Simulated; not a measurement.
# SiO2: stress in a strained cell

Aim: deform SiO2 (zz strain of +2 %) and compute stress, forces and field gradients with LAPW, PAW and all-electron datasets made for the crystal.

Program: an electronic-structure code. Level of theory: DFT PBEsol, scalar-relativistic. These are calculated values, not measurements.

**1. The starting structure**

It takes space group I-42d (No. 122, tetragonal). The conventional cell has a = 4.748 Å, b = 4.748 Å, c = 7.488 Å, α = 90.00°, β = 90.00°, γ = 90.00°. Si (site symmetry -4) is surrounded by 4 O at 1.62 Å. O (site symmetry 2) is surrounded by 2 Si at 1.62 Å.

As a file:

```cif
data_structure
_symmetry_space_group_name_H-M 'P 1'
_symmetry_Int_Tables_number 1
_cell_length_a 5.0289
_cell_length_b 5.0289
_cell_length_c 5.0289
_cell_angle_alpha 123.661
_cell_angle_beta 123.661
_cell_angle_gamma 83.768
_cell_volume 84.41
loop_
_atom_site_label
_atom_site_type_symbol
_atom_site_fract_x
_atom_site_fract_y
_atom_site_fract_z
_atom_site_occupancy
Si1 Si 0.00000 0.00000 0.00000 1
Si2 Si 0.75000 0.25000 0.50000 1
O1 O 0.99838 0.62500 0.87338 1
O2 O 0.37500 0.24838 0.37338 1
O3 O 0.75162 0.12500 0.12662 1
O4 O 0.87500 0.00162 0.62662 1
```

Atoms are numbered in the order of the input: Si1, Si2, O3, O4, O5, O6.

**2. The deformed structure**

Space group I-42d before, I-42d after.

**3. Full-potential LAPW**

Contents of input.yaml:

```yaml
crystal:
  lattice:
    - [-2.37405, 2.37405, 3.81888]
    - [2.37405, -2.37405, 3.81888]
    - [2.37405, 2.37405, -3.81888]
  atoms:
    - { symbol: Si, position: [0.0, 0.0, 0.0] }
    - { symbol: Si, position: [0.75, 0.25, 0.5] }
    - { symbol: O, position: [0.99838, 0.625, 0.87338] }
    - { symbol: O, position: [0.375, 0.24838, 0.37338] }
    - { symbol: O, position: [0.75162, 0.125, 0.12662] }
    - { symbol: O, position: [0.875, 0.00162, 0.62662] }
kpoints:
  mp_grid: { grid: [7, 7, 7] }
  band_path:
    path:
      - [0.0, 0.0, 0.0]
      - [0.0, 0.0, 0.5]
      - [0.25, 0.25, 0.25]
      - [0.0, 0.5, 0.0]
      - [0.0, 0.0, 0.0]
      - [0.5, 0.5, -0.5]
      - [0.3466157007, 0.6533842993, -0.3466157007]
      - [-0.3466157007, 0.3466157007, 0.3466157007]
      - [0.0, 0.0, 0.0]
    npoints: 5
scf:
  occupations: { method: fermi_dirac, width: 0.03 }
hamiltonian:
  xc: pbesol
  pseudopotentials: { kind: all_electron, lapw: { basis_error: 0.001 } }
output:
  forces: true
  stress: true
  eigenvalues: true
```

The run is started by

```
$ dft run input.yaml --threads 2 --pin off --max-ram 8192MiB --backend cpu --events-out ev --progress --plain --runs-dir out
```

Log:

```text
LAPW: plane waves up to 11.903 Å⁻¹, error target 1.0e-3 eV per atom; small_component_spin mean_spin; O in spheres of 0.788 Å, 8 of its electrons in bands, Dirac shells []; Si in spheres of 0.844 Å, 12 of its electrons in bands, Dirac shells []
Engine: dft
Pseudopotentials: kind: all_electron
Pseudopotential: Si, LAPW, valence charge 12, Koelling and Harmon's equation, gaussian nucleus
Pseudopotential: O, LAPW, valence charge 8, Koelling and Harmon's equation, gaussian nucleus
Functional definition: PBEsol
  exchange = pbesol_x
  correlation = pbesol_c
Crystal: 6 atoms, lattice volume = 86.095 Å³
Basis set: ecut = 539.7813465190594 eV, 2431 PW (Γ), FFT grids on a1+a3, a2+a3, a3, exchange–correlation at level 2
Bands: 34, of which v1, the nominal top of the filled ones, is band 28 counted from 1 (27 counted from 0)
Symmetry: 8 space group operations
Space group: I-42d (ITA 122), of the structure as read, at distance tolerance 4.4e-5 Å
k-points: 40 of 343 (time reversal used)
Non-local potential: Si, projectors of the file, none
Non-local potential: O, projectors of the file, none
Initial density: superposition of atomic densities (chi_scale 0.1, normalization cell, long waves kept (reshape's long-wave potential 0.06 eV rms))
Initial wavefunctions: plane waves of lowest kinetic energy (no species holds an atomic orbital)
Functional: x = pbesol(κ = 0.804, μ = 0.12345679012345678), c = pbesol(β = 0.046)
iter 1 solved again at ethr=2.37e-2 eV; its pass at ethr=1.00e-1 eV (dr2=1.33e1 eV) is discarded
SCF iter   1: F=—  HF=-23935.822390 eV  |F-HF|=—  |Δ(HF+E_count)|=         —  Δρ=1.27e-1  dr2=1.32e1  ethr=2.37e-2  ⟨swp⟩=2.0  Hψ=9682  notcnv=0
preconditioner: auto → Resta (q_TF=auto, 2.540 Å⁻¹)  ε∞=2.6  [insulator: Δε(μ)=7.724 eV  Ē_g=18.046 eV  σ=0.030 eV  W_gap=1.00  n_scr=22 (ndim 8)  ℏωp=22.6 eV  f_vac=0.219  D(μ)=0.00/eV (n_scr^D=0)  ε∞_Penn≈2.6]
iter 2 solved again at ethr=6.95e-4 eV; its pass at ethr=2.36e-2 eV (dr2=3.89e-1 eV) is discarded
SCF iter   2: F=—  HF=-23930.106898 eV  |F-HF|=—  |Δ(HF+E_count)|=    5.72e0  Δρ=2.89e-2  dr2=3.89e-1  ethr=6.95e-4  ⟨swp⟩=2.2  Hψ=7359  notcnv=0
SCF iter   3: F=—  HF=-23929.947017 eV  |F-HF|=—  |Δ(HF+E_count)|=         —  Δρ=2.11e-2  dr2=3.67e-1  ethr=6.95e-4  ⟨swp⟩=2.3  Hψ=4136  notcnv=0
the basis was enlarged: its passes take 555.6 KiB over the memory plan, 2 of 2 planned eigensolver slots
SCF iter   4: F=—  HF=-23929.920726 eV  |F-HF|=—  |Δ(HF+E_count)|=   2.63e-2  Δρ=3.60e-3  dr2=9.55e-3  ethr=6.55e-4  ⟨swp⟩=2.0  Hψ=4120  notcnv=0
SCF iter   5: F=—  HF=-23929.926799 eV  |F-HF|=—  |Δ(HF+E_count)|=   6.07e-3  Δρ=6.00e-4  dr2=4.94e-4  ethr=1.71e-5  ⟨swp⟩=3.0  Hψ=4266  notcnv=0
SCF iter   6: F=—  HF=-23929.927462 eV  |F-HF|=—  |Δ(HF+E_count)|=   6.63e-4  Δρ=1.12e-4  dr2=1.53e-5  ethr=8.81e-7  ⟨swp⟩=3.0  Hψ=4538  notcnv=0  defer=1
SCF iter   7: F=—  HF=-23929.927473 eV  |F-HF|=—  |Δ(HF+E_count)|=   1.18e-5  Δρ=2.27e-5  dr2=5.55e-7  ethr=2.74e-8  ⟨swp⟩=3.0  Hψ=4362  notcnv=0
SCF iter   8: F=-23929.927475 eV  HF=-23929.927475 eV  |F-HF|=8.77e-8  |Δ(HF+E_count)|=   1.74e-6  Δρ=7.45e-6  dr2=5.30e-8  ethr=9.91e-10  ⟨swp⟩=3.0  Hψ=4379  notcnv=0
SCF 1 converged in 8 iterations: F = -23929.927475 eV  dr2 = 5.30e-8
NSCF: frozen V_eff on 41 k-points
SCF converged after 8 iterations
Free energy (F): -23929.927475 eV
Harris-Foulkes:  -23929.927475 eV  (|F-HF|=8.77e-8)
Internal energy: -23929.927475 eV  (E = F + TS)
E sigma→0 (E₀):  -23929.927475 eV
Fermi energy:    4.517072 eV
--- Per-component energies (eV) ---
  E_band       = -5713.256254
  E_kinetic    = 23949.219659
  E_xc         = -2017.272503
  E_electrostatic = -45861.874631  (all electrons and nuclei)
  E_smearing   = -0.000000  (= −TS)
  E_closure    = 0.000000  (closes the sum)
  E_atoms      = -23880.500076  (free atoms, spherical and without spin; not in F)
  Σ components = -23929.927475   (vs F -23929.927475, Δ=0.00e0)
  Basis errors (estimates in eV, not in F): energy 5.5e-4 per atom: plane waves 5.0e-4 (3.2e-4 summed), levels above the bands 1.5e-125, relativity 4.9e-8, radial functions 4.4e-5, core shells 7.1e-11; eigenvalues (radial functions only) 1.1e-5; not estimated: angular momenta, meshes, grids; target (lapw.basis_error) 1.0e-3; muffin-tin radii O 0.788 Å, Si 0.844 Å
--- Forces (eV/Å), atoms counted from 1 ---
  atom   1  Si     0.00000000     0.00000000     0.00000000
  atom   2  Si     0.00000000    -0.00000000     0.00000000
  atom   3  O     -0.00000000    -0.23281623    -0.00000000
  atom   4  O     -0.23281623     0.00000000     0.00000000
  atom   5  O      0.00000000     0.23281623     0.00000000
  atom   6  O      0.23281623    -0.00000000     0.00000000
  max |Σ_I F_I| component: 1.64e-17 eV/Å
--- Stress (GPa, compression-positive) ---
       -1.213926       0.000000       0.000000
        0.000000      -1.213926       0.000000
        0.000000       0.000000      -4.622993
  P = ⅓ Tr σ = -2.3503 GPa (-23.503 kbar)
--- Band table (eV; the first three rows and the last of 40) ---
  k-point 0: bands = ["-499.9159", "-499.9159", "-499.9159", "-499.9159", "-130.0412", "-130.0411", "-86.3483", "-86.3483", "-86.3476", "-86.3476", "-86.3287", "-86.3278", "-17.3685", "-15.3168", "-15.2430", "-15.2430", "-7.2273", "-3.6523", "-3.6523", "-3.4394", "-0.8471", "-0.4677", "0.2206", "0.2206", "0.2347", "0.4777", "1.5649", "1.5649", "7.3765", "10.0500", "12.5093", "12.5093", "12.6729", "12.9992"]
  k-point 1: bands = ["-499.9159", "-499.9159", "-499.9159", "-499.9159", "-130.0412", "-130.0411", "-86.3483", "-86.3483", "-86.3476", "-86.3476", "-86.3287", "-86.3278", "-17.2801", "-15.3790", "-15.3199", "-15.2586", "-7.0362", "-3.8706", "-3.5624", "-3.3027", "-0.9311", "-0.3834", "-0.0899", "0.1467", "0.2432", "0.6283", "1.5226", "1.5344", "7.8514", "10.3736", "11.8052", "12.3551", "12.7803", "12.8853"]
  k-point 2: bands = ["-499.9159", "-499.9159", "-499.9159", "-499.9159", "-130.0412", "-130.0411", "-86.3482", "-86.3482", "-86.3477", "-86.3477", "-86.3286", "-86.3280", "-17.0263", "-15.7242", "-15.3363", "-15.2949", "-6.5172", "-4.3440", "-3.3327", "-3.1182", "-1.1052", "-0.5573", "-0.2488", "-0.1114", "0.3777", "0.8270", "1.4291", "1.4488", "8.9901", "11.1311", "11.2743", "11.8787", "12.6653", "12.9912"]
  k-point 39: bands = ["-499.9159", "-499.9159", "-499.9159", "-499.9159", "-130.0411", "-130.0411", "-86.3483", "-86.3483", "-86.3476", "-86.3475", "-86.3283", "-86.3282", "-16.5175", "-16.4260", "-15.2889", "-15.2708", "-5.3296", "-5.1153", "-3.1261", "-3.0626", "-0.9975", "-0.7313", "-0.4882", "-0.0705", "0.0400", "0.2110", "1.4123", "1.4671", "10.4162", "10.5246", "10.8836", "11.0842", "13.2278", "13.3481"]
```

It took 57 s on 2 threads of Intel Xeon Platinum 8488C (Sapphire Rapids), shared host; peak memory 0.73 GiB.

In short: pressure -2.35 GPa; gap 5.81 eV, direct at Γ; largest force 0.233 eV/Å.

**4. PAW with frozen cores**

Contents of input.yaml:

```yaml
crystal:
  lattice:
    - [-2.37405, 2.37405, 3.81888]
    - [2.37405, -2.37405, 3.81888]
    - [2.37405, 2.37405, -3.81888]
  atoms:
    - { symbol: Si, position: [0.0, 0.0, 0.0] }
    - { symbol: Si, position: [0.75, 0.25, 0.5] }
    - { symbol: O, position: [0.99838, 0.625, 0.87338] }
    - { symbol: O, position: [0.375, 0.24838, 0.37338] }
    - { symbol: O, position: [0.75162, 0.125, 0.12662] }
    - { symbol: O, position: [0.875, 0.00162, 0.62662] }
kpoints:
  mp_grid: { grid: [7, 7, 7] }
scf:
  occupations: { method: fermi_dirac, width: 0.03 }
hamiltonian:
  xc: pbesol
  pseudopotentials: { kind: paw }
output:
  forces: true
  stress: true
  eigenvalues: true
  efg: { contact_densities: true }
```

The run is started by

```
$ dft run input.yaml --threads 2 --pin off --max-ram 8192MiB --backend cpu --events-out ev --progress --plain --runs-dir out
```

Log:

```text
[... 1 set-up line as earlier in the session ...]
Pseudopotentials: kind: paw
Pseudopotential: Si, paw, valence charge 4, recommended cutoff 420 eV (normal)
Pseudopotential: O, paw, valence charge 6, recommended cutoff 420 eV (normal)
[... 3 set-up lines as earlier in the session ...]
Crystal: 6 atoms, lattice volume = 86.095 Å³
Basis set: ecut = 420 eV, 1653 PW (Γ), exchange–correlation on 72×72×72 points (8 copies of the dense FFT grid, shifted against one another)
Bands: 22, of which v1, the nominal top of the filled ones, is band 16 counted from 1 (15 counted from 0)
[... 2 set-up lines as earlier in the session ...]
k-points: 40 of 343 (time reversal used)
Non-local potential: Si, projectors of the file, l = 0: 2, l = 1: 2, l = 2: 2
Non-local potential: O, projectors of the file, l = 0: 2, l = 1: 2, l = 2: 1
PAW form: soft (Blöchl's): semilocal exchange-correlation on the pseudo side does not see the compensation charge
PAW frozen core: Si, regenerated for the run's functional, and the local potential with it (the file was generated under x = pbe(κ = 0.804, μ = 0.2195149727645171), c = pbe(β = 0.06672455060314922))
PAW frozen core: O, regenerated for the run's functional, and the local potential with it (the file was generated under x = pbe(κ = 0.804, μ = 0.2195149727645171), c = pbe(β = 0.06672455060314922))
PAW one-centre angular grid: Si, 110 points (default); XC on 64 Gauss nodes
PAW one-centre angular grid: O, 110 points (default); XC on 64 Gauss nodes
Initial density: superposition of atomic densities (neutral atoms: chi_scale 0, normalization atom), corrected by the library's trained network
Initial wavefunctions: pseudopotential atomic-orbital guess
[... 1 set-up line as earlier in the session ...]
SCF iter   1: F=—  HF=-3493.190198 eV  |F-HF|=—  |Δ(HF+E_count)|=         —  Δρ=1.05e-2  dr2=7.07e-2  ethr=1.77e-3  ⟨swp⟩=7.0  Hψ=5239  notcnv=0  defer=1
preconditioner: auto → none  [insulator: Δε(μ)=5.694 eV  Ē_g=16.309 eV  σ=0.030 eV  W_gap=1.00  n_scr=14 (ndim 8)  ℏωp=22.6 eV  f_vac=0.211  D(μ)=0.00/eV (n_scr^D=0)  ε∞_Penn≈2.9]
SCF iter   2: F=—  HF=-3493.174364 eV  |F-HF|=—  |Δ(HF+E_count)|=   1.58e-2  Δρ=3.98e-3  dr2=8.59e-3  ethr=2.21e-4  ⟨swp⟩=2.1  Hψ=1891  notcnv=0  defer=76
SCF iter   3: F=—  HF=-3493.171819 eV  |F-HF|=—  |Δ(HF+E_count)|=   2.55e-3  Δρ=5.09e-4  dr2=7.78e-5  ethr=2.68e-5  ⟨swp⟩=2.0  Hψ=1448  notcnv=0  defer=36
automatic band count: iteration 3 solves 21 bands in place of 22: the levels show a gap, and the empty bands left out lie too high to hold charge; the band table lists the bands solved (type scf.n_extra_bands for more)
SCF iter   4: F=—  HF=-3493.172082 eV  |F-HF|=—  |Δ(HF+E_count)|=   2.64e-4  Δρ=7.60e-5  dr2=2.26e-6  ethr=2.43e-7  ⟨swp⟩=2.0  Hψ=1472  notcnv=0  defer=36
SCF iter   5: F=—  HF=-3493.172083 eV  |F-HF|=—  |Δ(HF+E_count)|=   1.17e-6  Δρ=2.98e-5  dr2=2.62e-7  ethr=7.05e-9  ⟨swp⟩=2.3  Hψ=1285  notcnv=0  defer=36
SCF iter   6: F=-3493.172084 eV  HF=-3493.172084 eV  |F-HF|=1.69e-9  |Δ(HF+E_count)|=   1.08e-7  Δρ=1.55e-6  dr2=1.10e-9  ethr=3.13e-10  ⟨swp⟩=9.4  Hψ=3885  notcnv=0
SCF 1 converged in 6 iterations: F = -3493.172084 eV  dr2 = 1.10e-9
SCF converged after 6 iterations
Free energy (F): -3493.172084 eV
Harris-Foulkes:  -3493.172084 eV  (|F-HF|=1.69e-9)
Internal energy: -3493.172084 eV  (E = F + TS)
E sigma→0 (E₀):  -3493.172084 eV
Fermi energy:    3.906377 eV
--- Per-component energies (eV) ---
  E_band       = -177.061900
  E_kinetic    = 799.276717
  E_local      = -2201.133889  (includes V_loc(G=0)·N_el)
  E_nonlocal   = 241.367617
  E_hartree    = 802.828826
  E_xc         = -402.512168
  E_vxc        = -469.884108  (∫ρ·V_xc dr)
  E_paw        = -1611.173493  (= ΣΔE_a)
  E_vpaw       = -152.355828  (= ΣTr[D̂ρ^β])
  E_aug_tail   = 0.010301  (compensation charges beyond the density's cutoff)
  E_ewald      = -1122.040266
  E_core_change = 0.204273  (= ΣΔE_core)
  E_smearing   = -0.000000  (= −TS)
  E_closure    = 0.000000  (closes the sum)
  Σ components = -3493.172084   (vs F -3493.172084, Δ=0.00e0)
--- Forces (eV/Å), atoms counted from 1 ---
  atom   1  Si     0.00000000    -0.00000000     0.00000000
  atom   2  Si    -0.00000000     0.00000000     0.00000000
  atom   3  O     -0.00000000    -0.22768033     0.00000000
  atom   4  O     -0.22768033     0.00000000     0.00000000
  atom   5  O     -0.00000000     0.22768033    -0.00000000
  atom   6  O      0.22768033     0.00000000     0.00000000
  max |Σ_I F_I| component: 2.78e-17 eV/Å
--- Stress (GPa, compression-positive) ---
       -1.151024      -0.000000       0.000000
       -0.000000      -1.151024       0.000000
        0.000000       0.000000      -4.547881
  P = ⅓ Tr σ = -2.2833 GPa (-22.833 kbar)
--- PAW observables at the nuclei: V_zz in 10²¹ V/m², potentials from the cell's mean, atoms counted from 1 ---
  atom   1  Si V_zz =    -0.882432   η = 0.0000   by run symmetry: allowed
            electrostatic potential = -1353.513571 V   contact ρ = 12752.369886 e/Å³
  atom   2  Si V_zz =    -0.882432   η = 0.0000   by run symmetry: allowed
            electrostatic potential = -1353.513571 V   contact ρ = 12752.369886 e/Å³
  atom   3  O  V_zz =    +9.142640   η = 0.3429   by run symmetry: allowed
            electrostatic potential = -617.464892 V   contact ρ = 2140.447971 e/Å³
  atom   4  O  V_zz =    +9.142640   η = 0.3429   by run symmetry: allowed
            electrostatic potential = -617.464892 V   contact ρ = 2140.447971 e/Å³
  atom   5  O  V_zz =    +9.142640   η = 0.3429   by run symmetry: allowed
            electrostatic potential = -617.464892 V   contact ρ = 2140.447971 e/Å³
  atom   6  O  V_zz =    +9.142640   η = 0.3429   by run symmetry: allowed
            electrostatic potential = -617.464892 V   contact ρ = 2140.447971 e/Å³
--- Band table (eV; the first three rows and the last of 40) ---
  k-point 0: bands = ["-17.9783", "-15.9252", "-15.8512", "-15.8512", "-7.8325", "-4.2577", "-4.2577", "-4.0447", "-1.4519", "-1.0733", "-0.3828", "-0.3828", "-0.3695", "-0.1255", "0.9589", "0.9589", "6.7611", "9.4484", "11.9031", "11.9031", "12.0590"]
  k-point 1: bands = ["-17.8899", "-15.9874", "-15.9282", "-15.8669", "-7.6415", "-4.4760", "-4.1679", "-3.9081", "-1.5361", "-0.9890", "-0.6942", "-0.4580", "-0.3607", "0.0245", "0.9166", "0.9284", "7.2358", "9.7718", "11.1961", "11.7457", "12.1786"]
  k-point 2: bands = ["-17.6359", "-16.3329", "-15.9446", "-15.9032", "-7.1224", "-4.9493", "-3.9382", "-3.7235", "-1.7105", "-1.1619", "-0.8542", "-0.7168", "-0.2274", "0.2224", "0.8233", "0.8428", "8.3740", "10.5296", "10.6673", "11.2695", "12.0633"]
  k-point 39: bands = ["-17.1269", "-17.0353", "-15.8971", "-15.8790", "-5.9342", "-5.7198", "-3.7315", "-3.6680", "-1.6030", "-1.3368", "-1.0934", "-0.6756", "-0.5651", "-0.3941", "0.8066", "0.8614", "9.8035", "9.9133", "10.2814", "10.4824", "12.6106"]
```

It took 2.8 s on 2 threads of Intel Xeon Platinum 8488C (Sapphire Rapids), shared host; peak memory 0.4 GiB.

In short: pressure -2.28 GPa; gap on the k mesh 5.80 eV (an odd mesh misses the zone boundary); largest force 0.228 eV/Å; Vzz Si1 -0.88 (η = 0.00), O3 9.14 (η = 0.34) (10²¹ V/m²).

(Continued in part 2 of 2.)
